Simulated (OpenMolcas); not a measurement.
**Pd⁵⁺ among point charges: CASSCF and CASPT2 levels and susceptibility**

Aim: the splitting of the states of Pd⁵⁺ in the field of 8 point charges, its lowest levels with spin-orbit coupling and its magnetic susceptibility.

Method: state-averaged CASSCF and CASPT2, spin-orbit coupling by RASSI with atomic mean-field integrals. Code: OpenMolcas 26.06.

## Step 1: Starting point

- Species: Pd⁵⁺ (palladium, Z = 46, 41 electrons)
- Basis: ANO-RCC-VDZP [6s5p3d1f], 43 functions
- Scalar Hamiltonian: DKH2, point nucleus
- Inactive shells: 1s 2s 2p 3s 3p 3d 4s 4p
- Active space: 5 electrons in 5 orbitals (4d)
- Some configurations of this space: 4d⁵
- Orbitals: optimised for each spin and parity, averaged over all roots

Outer shells as boxes (Hund's rule):

4d5
```
4d [↑ ][↑ ][↑ ][↑ ][↑ ]
```

The ion sits among 8 point charges of -0.96 e arranged as a cube (Oh), 1.9 Å from the ion.

Each step is its own input file, run in one work folder so that later steps find the files of earlier ones. Labels, J, g values, rates, χT and fits are worked out afterwards by a script from the matrices that RASSI stores. The input lists half of the charges; inversion (Group=XYZ) makes the rest.

## Step 2: One- and two-electron integrals

File a.inp:

```
&GATEWAY
Coord
1

Pd 0.0 0.0 0.0
Basis=ANO-RCC-VDZP
Group=XYZ
NoMove
AngMom=0.0 0.0 0.0
AMFI
XField
4 Angstrom 0
1.096966 1.096966 1.096966 -0.960000
1.096966 1.096966 -1.096966 -0.960000
1.096966 -1.096966 1.096966 -0.960000
1.096966 -1.096966 -1.096966 -0.960000
&SEWARD
```

The run is started by

```console
OMP_NUM_THREADS=1 MOLCAS_MEM=1689 MOLCAS_PROJECT=a pymolcas a.inp > a.log
```

Output:

```text
Basis set label: PD.ANO-RCC...6S5P3D1F.

      Electronic valence basis set:
      ------------------
      Associated Effective Charge  46.000000 au
      Associated Actual Charge     46.000000 au
      Nuclear Model: Point charge

      Shell  nPrim  nBasis  Cartesian Spherical Contaminant
         s      21       6        X
         p      18       5        X
         d      13       3                 X
         f       6       1                 X
                  Relativistic Douglas-Kroll-Hess integrals:
                    - DKH order of Hamiltonian: 2
                    - DKH order of Properties : 0
                  Atomic mean-field integrals
```

## Step 3: Reference wave functions, sextets of even parity, 1 root

File a.inp:

```
&RASSCF
FileOrb=start.orb
Symmetry=1
Spin=6
nActEl=5 0 0
Inactive=9 9
Ras2=5 0
CIRoot=1 1 1
SDav=1
CIMx=300
Iter=120 100
PrWF=0.3
OrbListing=Nothing
MaxOrb=0
>>> COPY $Project.JobIph JOB001
```

start.orb holds the contracted functions of the basis, ordered by shell, or the orbitals of the step before.

Output:

```text
Wave function specifications:
      -----------------------------

      Number of closed shell electrons          36
      Number of electrons in active shells       5
      Max number of holes in RAS1 space          0
      Max nr of electrons in RAS3 space          0
      Number of inactive orbitals               18
      Number of active orbitals                  5
      Number of secondary orbitals              20
      Spin quantum number                      2.5
      State symmetry                             1
Orbital specifications:
      -----------------------

      Symmetry species                           1   2
                                                ag  au
      Frozen orbitals                            0   0
      Inactive orbitals                          9   9
      Active orbitals                            5   0
      RAS1 orbitals                              0   0
      RAS2 orbitals                              5   0
      RAS3 orbitals                              0   0
      Secondary orbitals                         7  13
      Deleted orbitals                           0   0
      Number of basis functions                 21  22
      Number of CSFs                             1
      Number of root(s) required                 1
      Iter CI   SX   CI       RASSCF       Energy    max ROT     max BLB   max BLB  Level Ln srch  Step   QN
          iter iter root      energy       change     param      element    value   shift minimum  type update
 Nr of preliminary CI iterations:   1
      Total energies have been shifted. Add                -5000.00 au
        1   1    6    1   -45.52828680    0.00E+00   2.46E-01*   8  11 2  7.45E-01*  0.00   0.00    SX    NO
        2   1    6    1   -46.58872241   -1.06E+00*  4.36E-02    8  14 2  1.82E-01*  0.00   0.00    SX    NO
        3   1    5    1   -46.61851656   -2.98E-02* -2.08E-03    7  13 2  2.48E-02*  0.00   0.00    SX    NO
        4   1    4    1   -46.61876035   -2.44E-04*  1.12E-03   12  19 1  1.79E-03*  0.00   0.00    SX    NO
        5   1    4    1   -46.61876864   -8.29E-06*  1.98E-04    9  15 2  8.76E-04*  0.00   0.79    QN   YES
        6   1    4    1   -46.61876939   -7.43E-07*  3.09E-06    7  10 2 -2.58E-05   0.00   1.01    QN   YES
        7   1    3    1   -46.61876939   -4.57E-10   2.33E-07    7  10 2 -1.35E-06   0.00   1.05    QN   YES
      Convergence after  7 iterations
        8   1    3    1   -46.61876939   -1.00E-11   2.33E-07    7  13 2 -4.92E-08   0.00   1.05    QN   YES
      Natural orbitals and occupation numbers for root  1
      sym 1:   1.000000   1.000000   1.000000   1.000000   1.000000
::    RASSCF root number  1 Total energy:  -5046.61876939
```

## Step 4: Reference wave functions, quartets of even parity, 24 roots

File a.inp:

```
&RASSCF
FileOrb=start.orb
Symmetry=1
Spin=4
nActEl=5 0 0
Inactive=9 9
Ras2=5 0
CIRoot=24 24 1
SDav=24
CIMx=300
Iter=120 100
PrWF=0.3
OrbListing=Nothing
MaxOrb=0
>>> COPY $Project.JobIph JOB002
```

Output, shortened:

```text
[...]
      Number of active orbitals                  5
[...]
      Spin quantum number                      1.5
[...]
      Active orbitals                            5   0
[...]
      Number of CSFs                            24
      Number of root(s) required                24
[...]
      Convergence after  7 iterations
[...]
      Natural orbitals and occupation numbers for root  1
      sym 1:   0.998295   0.748150   1.387503   0.617058   1.248994
      Natural orbitals and occupation numbers for root  2
      sym 1:   0.986236   0.848963   1.484661   0.528667   1.151474
      Natural orbitals and occupation numbers for root  3
      sym 1:   0.476416   0.899431   1.105254   0.988532   1.530367
::    RASSCF root number  1 Total energy:  -5046.47245860
::    RASSCF root number  2 Total energy:  -5046.47245860
::    RASSCF root number  3 Total energy:  -5046.47245860
[...]
::    RASSCF root number 21 Total energy:  -5046.36766629
::    RASSCF root number 22 Total energy:  -5046.36675304
::    RASSCF root number 23 Total energy:  -5046.36675304
::    RASSCF root number 24 Total energy:  -5046.36675304
```

## Step 5: Reference wave functions, doublets of even parity, 75 roots

File a.inp:

```
&RASSCF
FileOrb=start.orb
Symmetry=1
Spin=2
nActEl=5 0 0
Inactive=9 9
Ras2=5 0
CIRoot=75 75 1
SDav=75
CIMx=300
Iter=120 100
PrWF=0.3
OrbListing=Nothing
MaxOrb=0
>>> COPY $Project.JobIph JOB003
```

Output, shortened:

```text
[...]
      Number of active orbitals                  5
[...]
      Spin quantum number                      0.5
[...]
      Active orbitals                            5   0
[...]
      Number of CSFs                            75
      Number of root(s) required                75
[...]
      Convergence after  6 iterations
[...]
      Natural orbitals and occupation numbers for root  1
      sym 1:   0.534604   0.969493   1.450798   0.551611   1.493494
      Natural orbitals and occupation numbers for root  2
      sym 1:   0.979672   0.543242   1.488171   0.526838   1.462077
      Natural orbitals and occupation numbers for root  3
      sym 1:   0.521442   0.526297   1.482407   0.994382   1.475471
::    RASSCF root number  1 Total energy:  -5046.40827922
::    RASSCF root number  2 Total energy:  -5046.40827922
::    RASSCF root number  3 Total energy:  -5046.40827922
[...]
::    RASSCF root number 27 Total energy:  -5046.35442625
::    RASSCF root number 28 Total energy:  -5046.35442625
::    RASSCF root number 29 Total energy:  -5046.35364843
::    RASSCF root number 30 Total energy:  -5046.35364843
```

## Step 6: RASSI: spin-orbit coupling between the states

File a.inp:

```
&RASSI
NrOfJobIphs=3 1 24 75
1
1 2 3 4 5 6 7 8 9 10 11 12 13 14 15 16 17 18 19 20 21 22 23 24
1 2 3 4 5 6 7 8 9 10 11 12 13 14 15 16 17 18 19 20 21 22 23 24 25 26 27
28 29 30 31 32 33 34 35 36 37 38 39 40 41 42 43 44 45 46 47 48 49 50 51
52 53 54 55 56 57 58 59 60 61 62 63 64 65 66 67 68 69 70 71 72 73 74 75
IphNames
JOB001
JOB002
JOB003
EJob
SpinOrbit
DIPRint=1.0
SOCoupling=1000.0
Subsets=2
Property=9
'ANGMOM' 1 'ANGMOM' 2 'ANGMOM' 3 'MLTPL  1' 1 'MLTPL  1' 2 'MLTPL  1' 3
'AMFI' 1 'AMFI' 2 'AMFI' 3
SOProperty=3
'ANGMOM' 1 'ANGMOM' 2 'ANGMOM' 3
```

Output, shortened:

```text
SPIN-FREE ENERGIES:
  (Shifted by EMIN (a.u.) =      -5046.6187693863)
 SF State       Relative EMIN(au)   Rel lowest level(eV)    D:o, cm**(-1)      L_eff
     1             0.0000000000        0.0000000000              0.0000         0.0
     2             0.1463107902        3.9813194231          32111.5067         3.8
     3             0.1463107902        3.9813194231          32111.5067         3.8
     4             0.1463107902        3.9813194231          32111.5067         3.8
     5             0.1501799306        4.0866040977          32960.6849         4.0
     6             0.1501799306        4.0866040977          32960.6849         4.0
     7             0.1501799306        4.0866040977          32960.6849         4.0
     8             0.1505323144        4.0961929484          33038.0242         4.0
     9             0.1506690272        4.0999130953          33068.0292         4.0
    10             0.1506690272        4.0999130953          33068.0292         4.0
[...]
Eigenvalues of complex Hamiltonian:
   -----------------------------------
  (Shifted by EMIN (a.u.) =      -5046.6187693863)
 SO State       Relative EMIN(au)   Rel lowest level(eV)    D:o, cm**(-1)     J-value
     1            -0.0024940664        0.0000000000              0.0000         2.3
     2            -0.0024940664        0.0000000000              0.0000         2.0
     3            -0.0024940664        0.0000000000              0.0000         1.6
     4            -0.0024940664        0.0000000000              0.0000         1.9
     5            -0.0024934396        0.0000170553              0.1376         2.0
     6            -0.0024934396        0.0000170553              0.1376         2.0
     7             0.1409732453        3.9039444304          31487.4353         2.0
     8             0.1409732453        3.9039444304          31487.4353         1.9
     9             0.1409732453        3.9039444304          31487.4353         2.9
    10             0.1409732453        3.9039444304          31487.4353         2.9
    11             0.1432459569        3.9657880652          31986.2379         3.3
[...]
```

Time for these steps: 26 s (1 thread of Intel Xeon Platinum 8488C (Sapphire Rapids), shared host).

States without spin-orbit coupling:

| state | degeneracy | E (cm-1) | free-ion L (%) |
| --- | --- | --- | --- |
| 6A1 | 1 | 0 | S (100) |
| 4T1 | 3 | 32112 | G (88) |
| 4T2 | 3 | 32961 | G (99) |
| 4A1 | 1 | 33038 | G (100) |
| 4E | 2 | 33068 | G (100) |
| 4T1 | 3 | 39550 | P (88) |
| 4T2 | 3 | 40419 | D (98) |
| 4E | 2 | 40622 | D (100) |
| 2T2 | 3 | 46197 | I (87) |
| 2A2 | 1 | 46780 | I (92) |
| 2T1 | 3 | 46802 | I (94) |
| 2T2 | 3 | 47139 | I (96) |
| 2E | 2 | 47332 | I (99) |
| 2A1 | 1 | 47392 | I (100) |
| 2T2 | 3 | 52095 | D (62) |
| 2E | 2 | 53538 | D (90) |
| 4A2 | 1 | 54691 | F (100) |
| 2T1 | 3 | 54904 | F (89) |
| 4T1 | 3 | 55111 | F (100) |
| 4T2 | 3 | 55311 | F (98) |
| 2A2 | 1 | 55726 | F (92) |
| 2T2 | 3 | 55979 | F (50) |
| 2T1 | 3 | 58017 | H (81) |
| 2E | 2 | 58187 | H (49) |

With spin-orbit coupling:

| E (cm-1) | Degeneracy | Label | 2S+1 | g |
| --- | --- | --- | --- | --- |
| 0.0 | 4 | Γ8 | 6 |  |
| 0.1 | 2 | Γ7 | 6 | 3.33 3.33 3.33 |
| 31487 | 4 | Γ8 | 4 |  |
| 31986 | 2 | Γ7 | 4 | 2.36 2.36 2.36 |
| 31995 | 2 | Γ6 | 4 | 1.85 1.85 1.85 |
| 32062 | 4 | Γ8 | 4 |  |
| 32640 | 2 | Γ7 | 4 | 1.36 1.36 1.36 |
| 32793 | 4 | Γ8 | 4 |  |
| 32816 | 2 | Γ6 | 4 | 1.31 1.31 1.31 |
| 32912 | 4 | Γ8 | 4 |  |
| 33065 | 4 | Γ8 | 4 |  |
| 33113 | 2 | Γ7 | 4 | 1.00 1.00 1.00 |
| 33144 | 2 | Γ6 | 4 | 3.24 3.24 3.24 |
| 33335 | 4 | Γ8 | 4 |  |
| 36790 | 2 | Γ7 | 4 | 2.32 2.32 2.32 |
| 36992 | 4 | Γ8 | 4 |  |
| 37600 | 4 | Γ8 | 4 |  |
| 38789 | 2 | Γ6 | 4 | 1.89 1.89 1.89 |
| 39746 | 2 | Γ7 | 4 | 4.20 4.20 4.20 |
| 40397 | 4 | Γ8 | 4 |  |
| 40746 | 2 | Γ6 | 4 | 3.22 3.22 3.22 |
| 42005 | 2 | Γ6 | 4 | 0.70 0.70 0.70 |
| 42586 | 4 | Γ8 | 4 |  |
| 42655 | 2 | Γ7 | 4 | 2.44 2.44 2.44 |

The table of states holds 24 of 43 computed; the rest, higher up, is left out. Principal g values are given for doublets only; a zero marks a field direction without first-order Zeeman splitting.

Powder χT (cm³ K/mol): 4.36 at 2 K, 4.36 at 5 K, 4.36 at 10 K, 4.36 at 20 K, 4.36 at 50 K, 4.36 at 100 K, 4.36 at 150 K, 4.36 at 200 K, 4.36 at 250 K, 4.36 at 300 K.

A ligand-field fit to the states below 45000 cm-1 gives 10Dq = -2674 cm-1, B = 1086 cm-1 and C = 4440 cm-1 (C/B = 4.09), with a deviation of 26 cm-1.

[end of part 1 of 2]
